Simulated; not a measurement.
# The cluster C17H28O (triplet): single points with varied inputs, part 2 of 2

Gaussian basis; the settings change from run to run. Earlier steps stand in the parts before.

### Step 4. B3LYP/STO-3G

This run has atoms shaken by 0.08 Å, D3(BJ) with three-body dispersion, relativity set to scalar.

File in.yaml:

```yaml
crystal:
  periodic: [false, false, false]
  atoms:
    - {symbol: C, position_ang: [-2.225737, -0.415328, -1.711523]}
    - {symbol: C, position_ang: [-0.547470, -0.550201, -3.474946]}
    - {symbol: C, position_ang: [-0.495361, -2.120862, -1.626994]}
    - {symbol: O, position_ang: [-0.493820, -0.285398, 0.015517]}
    - {symbol: C, position_ang: [1.450619, -0.436137, -1.737656]}
    - {symbol: C, position_ang: [-0.622133, -0.654562, 3.922829]}
    - {symbol: C, position_ang: [1.579239, -0.578499, 2.758443]}
    - {symbol: C, position_ang: [-0.392725, 1.452412, -2.040985]}
    - {symbol: C, position_ang: [1.641447, 1.782102, -0.381310]}
    - {symbol: C, position_ang: [-0.615834, 1.577409, 2.681617]}
    - {symbol: C, position_ang: [-1.386256, -1.302598, -2.468367]}
    - {symbol: C, position_ang: [-1.271514, 0.358685, -1.007828]}
    - {symbol: C, position_ang: [-1.343689, 0.468829, 3.071473]}
    - {symbol: C, position_ang: [0.383868, 0.502667, -2.666802]}
    - {symbol: C, position_ang: [0.467704, -1.171279, -0.763988]}
    - {symbol: C, position_ang: [2.257187, 0.659943, -1.089001]}
    - {symbol: C, position_ang: [0.450673, -1.363438, 3.317698]}
    - {symbol: C, position_ang: [0.548905, 2.474558, -1.164585]}
    - {symbol: H, position_ang: [-2.834756, 0.275664, -2.394640]}
    - {symbol: H, position_ang: [-2.866737, -1.009703, -0.766835]}
    - {symbol: H, position_ang: [-1.181637, 0.109082, -4.141269]}
    - {symbol: H, position_ang: [0.068848, -1.222208, -4.018114]}
    - {symbol: H, position_ang: [-1.120415, -2.608897, -0.783276]}
    - {symbol: H, position_ang: [0.160950, -2.859637, -1.972300]}
    - {symbol: H, position_ang: [1.319442, 0.143235, 2.085496]}
    - {symbol: H, position_ang: [1.769080, -1.033829, -2.256497]}
    - {symbol: H, position_ang: [-1.267665, -1.373053, 4.230951]}
    - {symbol: H, position_ang: [-0.120898, -0.191199, 4.858159]}
    - {symbol: H, position_ang: [2.384414, -1.215505, 2.491094]}
    - {symbol: H, position_ang: [1.987200, -0.143135, 3.502122]}
    - {symbol: H, position_ang: [-1.066692, 2.030969, -2.408376]}
    - {symbol: H, position_ang: [2.098391, 2.226329, 0.558690]}
    - {symbol: H, position_ang: [-0.187745, 1.795595, 1.703339]}
    - {symbol: H, position_ang: [-0.513050, 2.264839, 3.461094]}
    - {symbol: H, position_ang: [-2.093574, -2.070682, -3.044280]}
    - {symbol: H, position_ang: [-1.739226, 1.244894, -0.167175]}
    - {symbol: H, position_ang: [-1.534389, -0.115776, 2.041143]}
    - {symbol: H, position_ang: [-2.336321, 0.631751, 3.690515]}
    - {symbol: H, position_ang: [0.932165, 1.156161, -3.506897]}
    - {symbol: H, position_ang: [0.966218, -1.585446, -0.027539]}
    - {symbol: H, position_ang: [2.832575, -0.007136, -0.053088]}
    - {symbol: H, position_ang: [3.158931, 0.990647, -1.756345]}
    - {symbol: H, position_ang: [-0.050296, -1.876467, 2.176566]}
    - {symbol: H, position_ang: [0.872284, -2.274075, 3.707286]}
    - {symbol: H, position_ang: [-0.171882, 3.121447, -0.369207]}
    - {symbol: H, position_ang: [0.846246, 3.151831, -1.904012]}
basis:
  gaussian: {orbitals: STO-3G}
magnetization: {spin_polarized: true, initial_magnetization: 2}
hamiltonian: {xc: {name: B3LYP}, dispersion: d3bjatm, pseudopotentials: {relativity: scalar}}
scf: {omitted_lower_state_checks: [starts]}
output: {forces: true}
```

Started as:

```console
> dft run in.yaml --threads 2 --pin off --events-out ev --progress --plain --max-ram 22528MiB --backend cuda --devices 0, --max-vram 18GiB
```

The log of the run:

```text
Functional definition: B3LYP
  name "B3LYP"
  cite "Stephens, Devlin, Chabalowski & Frisch, J. Phys. Chem. 98, 11623 (1994) doi:10.1021/j100096a001"
  cite "Becke, Phys. Rev. A 38, 3098 (1988) doi:10.1103/PhysRevA.38.3098"
  cite "Lee, Yang & Parr, Phys. Rev. B 37, 785 (1988) doi:10.1103/PhysRevB.37.785"
  cite "Vosko, Wilk & Nusair, Can. J. Phys. 58, 1200 (1980) doi:10.1139/p80-159"
  parameter a0 = 0.2
  parameter ax = 0.72
  parameter ac = 0.81
  exchange = (1 - a0 - ax)*slater_x + ax*b88_x + a0*exact_x
  correlation = (1 - ac)*vwn_rpa_c + ac*lyp_c
these checks for a lower state are left out or cut short: starts
1732 factors; integrals over basis functions are off by at most 4.2e-5 eV
mean field evaluation 1: about -19877.3623 eV, gradient 1.6e1 eV
mean field evaluation 2: about -19876.4682 eV, gradient 2.3e1 eV
mean field evaluation 4: about -19879.2199 eV, gradient 1.1e0 eV
mean field evaluation 8: about -19879.0417 eV, gradient 5.4e-2 eV
mean field evaluation 16: about -19879.0417 eV, gradient 6.8e-5 eV
mean field -19879.04170933 eV, -730.5413083196 hartree, gradient 6.7e-5 eV, S^2 2.009068; 0 other end points of the search recorded, 0 dependent functions left out
the calculation of the forces begins
reference -19879.04206634 eV, -730.5413214395 hartree; 70, 68 occupied and 48, 50 virtual orbitals, 1732 factors
Total energy: -19881.67601780 eV, -730.6381173701 hartree
Relativity: scalar
Atom 0 at    -2.225737    -0.415328    -1.711523 Å, force    -6.773899    -0.717054     2.950030 eV/Å
Atom 1 at    -0.547470    -0.550201    -3.474946 Å, force    -0.053373     3.961934     0.026212 eV/Å
Atom 2 at    -0.495361    -2.120862    -1.626994 Å, force     0.425324    -0.426898     7.054275 eV/Å
Atom 3 at    -0.493820    -0.285398     0.015517 Å, force     2.253480    -1.118030    -1.368002 eV/Å
Atom 4 at     1.450619    -0.436137    -1.737656 Å, force   -12.857986    17.258572    10.591283 eV/Å
Atom 5 at    -0.622133    -0.654562     3.922829 Å, force     1.710990     5.293835     3.837389 eV/Å
Atom 6 at     1.579239    -0.578499     2.758443 Å, force    -0.741654    -3.822860    -2.113512 eV/Å
Atom 7 at    -0.392725     1.452412    -2.040985 Å, force     1.863800    -2.888746    12.393024 eV/Å
Atom 8 at     1.641447     1.782102    -0.381310 Å, force    -1.314247     1.633204     0.311156 eV/Å
Atom 9 at    -0.615834     1.577409     2.681617 Å, force     2.048707     3.557010    -0.942372 eV/Å
Atom 10 at    -1.386256    -1.302598    -2.468367 Å, force    -1.946300    -5.802223    -6.053292 eV/Å
Atom 11 at    -1.271514     0.358685    -1.007828 Å, force     1.403508    12.051387     7.047081 eV/Å
Atom 12 at    -1.343689     0.468829     3.071473 Å, force    -4.521605    -7.250132    -1.574878 eV/Å
Atom 13 at     0.383868     0.502667    -2.666802 Å, force     5.294864    -4.303777    -8.421502 eV/Å
Atom 14 at     0.467704    -1.171279    -0.763988 Å, force    -4.756459     3.393462    -4.282054 eV/Å
Atom 15 at     2.257187     0.659943    -1.089001 Å, force     7.564195    -4.320419     4.610452 eV/Å
Atom 16 at     0.450673    -1.363438     3.317698 Å, force    -0.117484    -5.106011   -10.069332 eV/Å
Atom 17 at     0.548905     2.474558    -1.164585 Å, force    -4.895570    -0.136182     4.102269 eV/Å
Atom 18 at    -2.834756     0.275664    -2.394640 Å, force     0.201065    -1.335336     1.165419 eV/Å
Atom 19 at    -2.866737    -1.009703    -0.766835 Å, force     1.489662     1.835429    -3.910021 eV/Å
Atom 20 at    -1.181637     0.109082    -4.141269 Å, force     0.508147    -1.150903     0.261968 eV/Å
Atom 21 at     0.068848    -1.222208    -4.018114 Å, force     0.865010    -0.938094    -1.186686 eV/Å
Atom 22 at    -1.120415    -2.608897    -0.783276 Å, force     0.813731     0.400266    -1.616603 eV/Å
Atom 23 at     0.160950    -2.859637    -1.972300 Å, force     0.862628    -1.782439    -2.119654 eV/Å
Atom 24 at     1.319442     0.143235     2.085496 Å, force    -0.889205     2.118757    -2.923338 eV/Å
Atom 25 at     1.769080    -1.033829    -2.256497 Å, force     8.705204   -13.592281   -12.321936 eV/Å
Atom 26 at    -1.267665    -1.373053     4.230951 Å, force    -3.522809    -2.515957     1.589562 eV/Å
Atom 27 at    -0.120898    -0.191199     4.858159 Å, force    -1.483121    -0.277377    -1.003325 eV/Å
Atom 28 at     2.384414    -1.215505     2.491094 Å, force     0.748342    -1.125421    -1.704746 eV/Å
Atom 29 at     1.987200    -0.143135     3.502122 Å, force     3.551441     4.833524     6.899990 eV/Å
Atom 30 at    -1.066692     2.030969    -2.408376 Å, force    -5.472187     4.188406    -4.411730 eV/Å
Atom 31 at     2.098391     2.226329     0.558690 Å, force    -0.559847    -0.536549    -1.340402 eV/Å
Atom 32 at    -0.187745     1.795595     1.703339 Å, force    -0.110280    -0.285981    -0.102501 eV/Å
Atom 33 at    -0.513050     2.264839     3.461094 Å, force     0.860427     2.300193     1.304700 eV/Å
Atom 34 at    -2.093574    -2.070682    -3.044280 Å, force     1.624263     1.619458     0.895467 eV/Å
Atom 35 at    -1.739226     1.244894    -0.167175 Å, force     0.362225    -2.876074    -3.234646 eV/Å
Atom 36 at    -1.534389    -0.115776     2.041143 Å, force    -0.503442     1.081110     2.494099 eV/Å
Atom 37 at    -2.336321     0.631751     3.690515 Å, force     1.814486     0.220168    -1.643610 eV/Å
Atom 38 at     0.932165     1.156161    -3.506897 Å, force    -0.002337    -2.374253     1.520179 eV/Å
Atom 39 at     0.966218    -1.585446    -0.027539 Å, force     3.639895    -3.809956     4.803165 eV/Å
Atom 40 at     2.832575    -0.007136    -0.053088 Å, force    -1.335763     2.367401    -3.843615 eV/Å
Atom 41 at     3.158931     0.990647    -1.756345 Å, force    -1.505155    -0.584936     0.895158 eV/Å
Atom 42 at    -0.050296    -1.876467     2.176566 Å, force     1.388337     1.554982     4.067196 eV/Å
Atom 43 at     0.872284    -2.274075     3.707286 Å, force    -0.188766    -0.610489     1.729945 eV/Å
Atom 44 at    -0.171882     3.121447    -0.369207 Å, force     2.114778    -2.025974    -2.666130 eV/Å
Atom 45 at     0.846246     3.151831    -1.904012 Å, force     1.436977     2.045254    -1.696132 eV/Å
Dipole moment:     0.015955    -0.074834    -0.300876 e Å
Checks for a lower state left out: starts
```

It took 4.6 s on 1 × H100 (card shared with other runs) with 2 threads of AMD EPYC 7R13, shared host.

Largest force 23.987 eV/Å, dipole 1.49 D, ⟨S²⟩ 2.009.

### Step 5. BHLYP/def2-mTZVPP

Options: density fitting with def2-universal-jkfit, D4 dispersion.

File in.yaml:

```yaml
crystal:
  periodic: [false, false, false]
  atoms:
    - {symbol: C, position_ang: [-2.216988, -0.353147, -1.666491]}
    - {symbol: C, position_ang: [-0.507627, -0.514507, -3.504773]}
    - {symbol: C, position_ang: [-0.457301, -2.113305, -1.564450]}
    - {symbol: O, position_ang: [-0.407478, -0.213781, -0.047991]}
    - {symbol: C, position_ang: [1.332723, -0.331944, -1.767349]}
    - {symbol: C, position_ang: [-0.642994, -0.674519, 3.913002]}
    - {symbol: C, position_ang: [1.685691, -0.615222, 2.769971]}
    - {symbol: C, position_ang: [-0.425183, 1.424574, -1.870949]}
    - {symbol: C, position_ang: [1.614043, 1.791647, -0.424315]}
    - {symbol: C, position_ang: [-0.652314, 1.626767, 2.753813]}
    - {symbol: C, position_ang: [-1.373303, -1.321779, -2.517256]}
    - {symbol: C, position_ang: [-1.264166, 0.572370, -0.894715]}
    - {symbol: C, position_ang: [-1.405234, 0.378853, 3.061363]}
    - {symbol: C, position_ang: [0.411850, 0.450430, -2.734195]}
    - {symbol: C, position_ang: [0.423941, -1.116148, -0.797130]}
    - {symbol: C, position_ang: [2.301361, 0.616243, -1.033369]}
    - {symbol: C, position_ang: [0.465276, -1.442575, 3.179558]}
    - {symbol: C, position_ang: [0.479615, 2.439144, -1.144797]}
    - {symbol: H, position_ang: [-2.895478, 0.250630, -2.305841]}
    - {symbol: H, position_ang: [-2.849027, -0.914327, -0.946992]}
    - {symbol: H, position_ang: [-1.157186, 0.058413, -4.201518]}
    - {symbol: H, position_ang: [0.104073, -1.203212, -4.127021]}
    - {symbol: H, position_ang: [-1.060427, -2.702262, -0.842275]}
    - {symbol: H, position_ang: [0.180558, -2.827596, -2.127166]}
    - {symbol: H, position_ang: [1.422973, 0.147888, 2.011176]}
    - {symbol: H, position_ang: [1.926766, -1.073832, -2.345105]}
    - {symbol: H, position_ang: [-1.388642, -1.409003, 4.289538]}
    - {symbol: H, position_ang: [-0.220434, -0.179018, 4.816756]}
    - {symbol: H, position_ang: [2.480147, -1.260400, 2.338767]}
    - {symbol: H, position_ang: [2.125767, -0.086245, 3.641630]}
    - {symbol: H, position_ang: [-1.132841, 1.979981, -2.524970]}
    - {symbol: H, position_ang: [2.074431, 2.302936, 0.435407]}
    - {symbol: H, position_ang: [-0.182205, 1.781320, 1.771284]}
    - {symbol: H, position_ang: [-0.425306, 2.349416, 3.555627]}
    - {symbol: H, position_ang: [-2.036328, -2.016800, -3.074515]}
    - {symbol: H, position_ang: [-1.824989, 1.229295, -0.196787]}
    - {symbol: H, position_ang: [-1.723025, -0.110217, 2.116556]}
    - {symbol: H, position_ang: [-2.332844, 0.637342, 3.625065]}
    - {symbol: H, position_ang: [1.034928, 1.031941, -3.449747]}
    - {symbol: H, position_ang: [1.038697, -1.635988, -0.033067]}
    - {symbol: H, position_ang: [2.878934, 0.056152, -0.266240]}
    - {symbol: H, position_ang: [3.063696, 0.957132, -1.784441]}
    - {symbol: H, position_ang: [0.026611, -1.923109, 2.276654]}
    - {symbol: H, position_ang: [0.796464, -2.277609, 3.836349]}
    - {symbol: H, position_ang: [-0.124628, 3.065496, -0.452624]}
    - {symbol: H, position_ang: [0.866998, 3.152375, -1.921326]}
basis:
  gaussian: {orbitals: def2-mTZVPP, fitting: {mean_field: def2-universal-jkfit}}
magnetization: {spin_polarized: true, initial_magnetization: 2}
hamiltonian: {xc: {name: BHLYP}, dispersion: d4}
scf: {omitted_lower_state_checks: [starts]}
```

Same command.

The log of the run:

```text
Functional definition: BHLYP
  name "BHLYP"
  cite "Becke, J. Chem. Phys. 98, 1372 (1993) doi:10.1063/1.464304"
  cite "Becke, Phys. Rev. A 38, 3098 (1988) doi:10.1103/PhysRevA.38.3098"
  cite "Lee, Yang & Parr, Phys. Rev. B 37, 785 (1988) doi:10.1103/PhysRevB.37.785"
  parameter a = 0.5
  exchange = (1 - a)*b88_x + a*exact_x
  correlation = lyp_c
these checks for a lower state are left out or cut short: starts
1856 factors; integrals over basis functions are off by at most 8.6e-1 eV
mean field evaluation 1: about -20102.6070 eV, gradient 6.7e1 eV
mean field evaluation 2: about -20100.6083 eV, gradient 7.2e1 eV
mean field evaluation 4: about -20124.0115 eV, gradient 3.7e0 eV
mean field evaluation 8: about -20124.0894 eV, gradient 1.6e-1 eV
mean field evaluation 16: about -20124.0896 eV, gradient 1.7e-4 eV
mean field -20124.08963573 eV, -739.5466535150 hartree, gradient 2.7e-5 eV, S^2 2.012133; 0 other end points of the search recorded, 0 dependent functions left out
reference -20124.08994547 eV, -739.5466648979 hartree; 70, 68 occupied and 417, 419 virtual orbitals, 1856 factors
Total energy: -20125.86955557 eV, -739.6120643629 hartree
Checks for a lower state left out: starts
```

It took 3.5 s on 1 × H100 (card shared with other runs) with 2 threads of AMD EPYC 7R13, shared host.

⟨S²⟩ 2.012.

### Step 6. The runs in one table

```csv
level,charge,multiplicity,geometry,functions,energy (eV),time
B3LYP/cc-pVDZ,0,3,"relaxed, point charge",392,-20132.160,20 s
HF/6-31G*,0,5,relaxed,326,-19987.390,3.3 s
B3LYP/STO-3G,0,3,shaken,118,-19881.676,4.6 s
BHLYP/def2-mTZVPP,0,3,relaxed,487,-20125.870,3.5 s
```

### Step 7. Results

What follows sums up all 2 parts.

| quantity | value |
| --- | --- |
| runs | 4 |
| quickest | HF/6-31G*, 3.3 s |
| slowest | B3LYP/cc-pVDZ, 20 s |

In words: The runs differ in state or geometry as well as level, so their energies can't be set against each other. B3LYP/cc-pVDZ took 6 times as long as HF/6-31G*. The jobs differ in tasks and options as well as level.
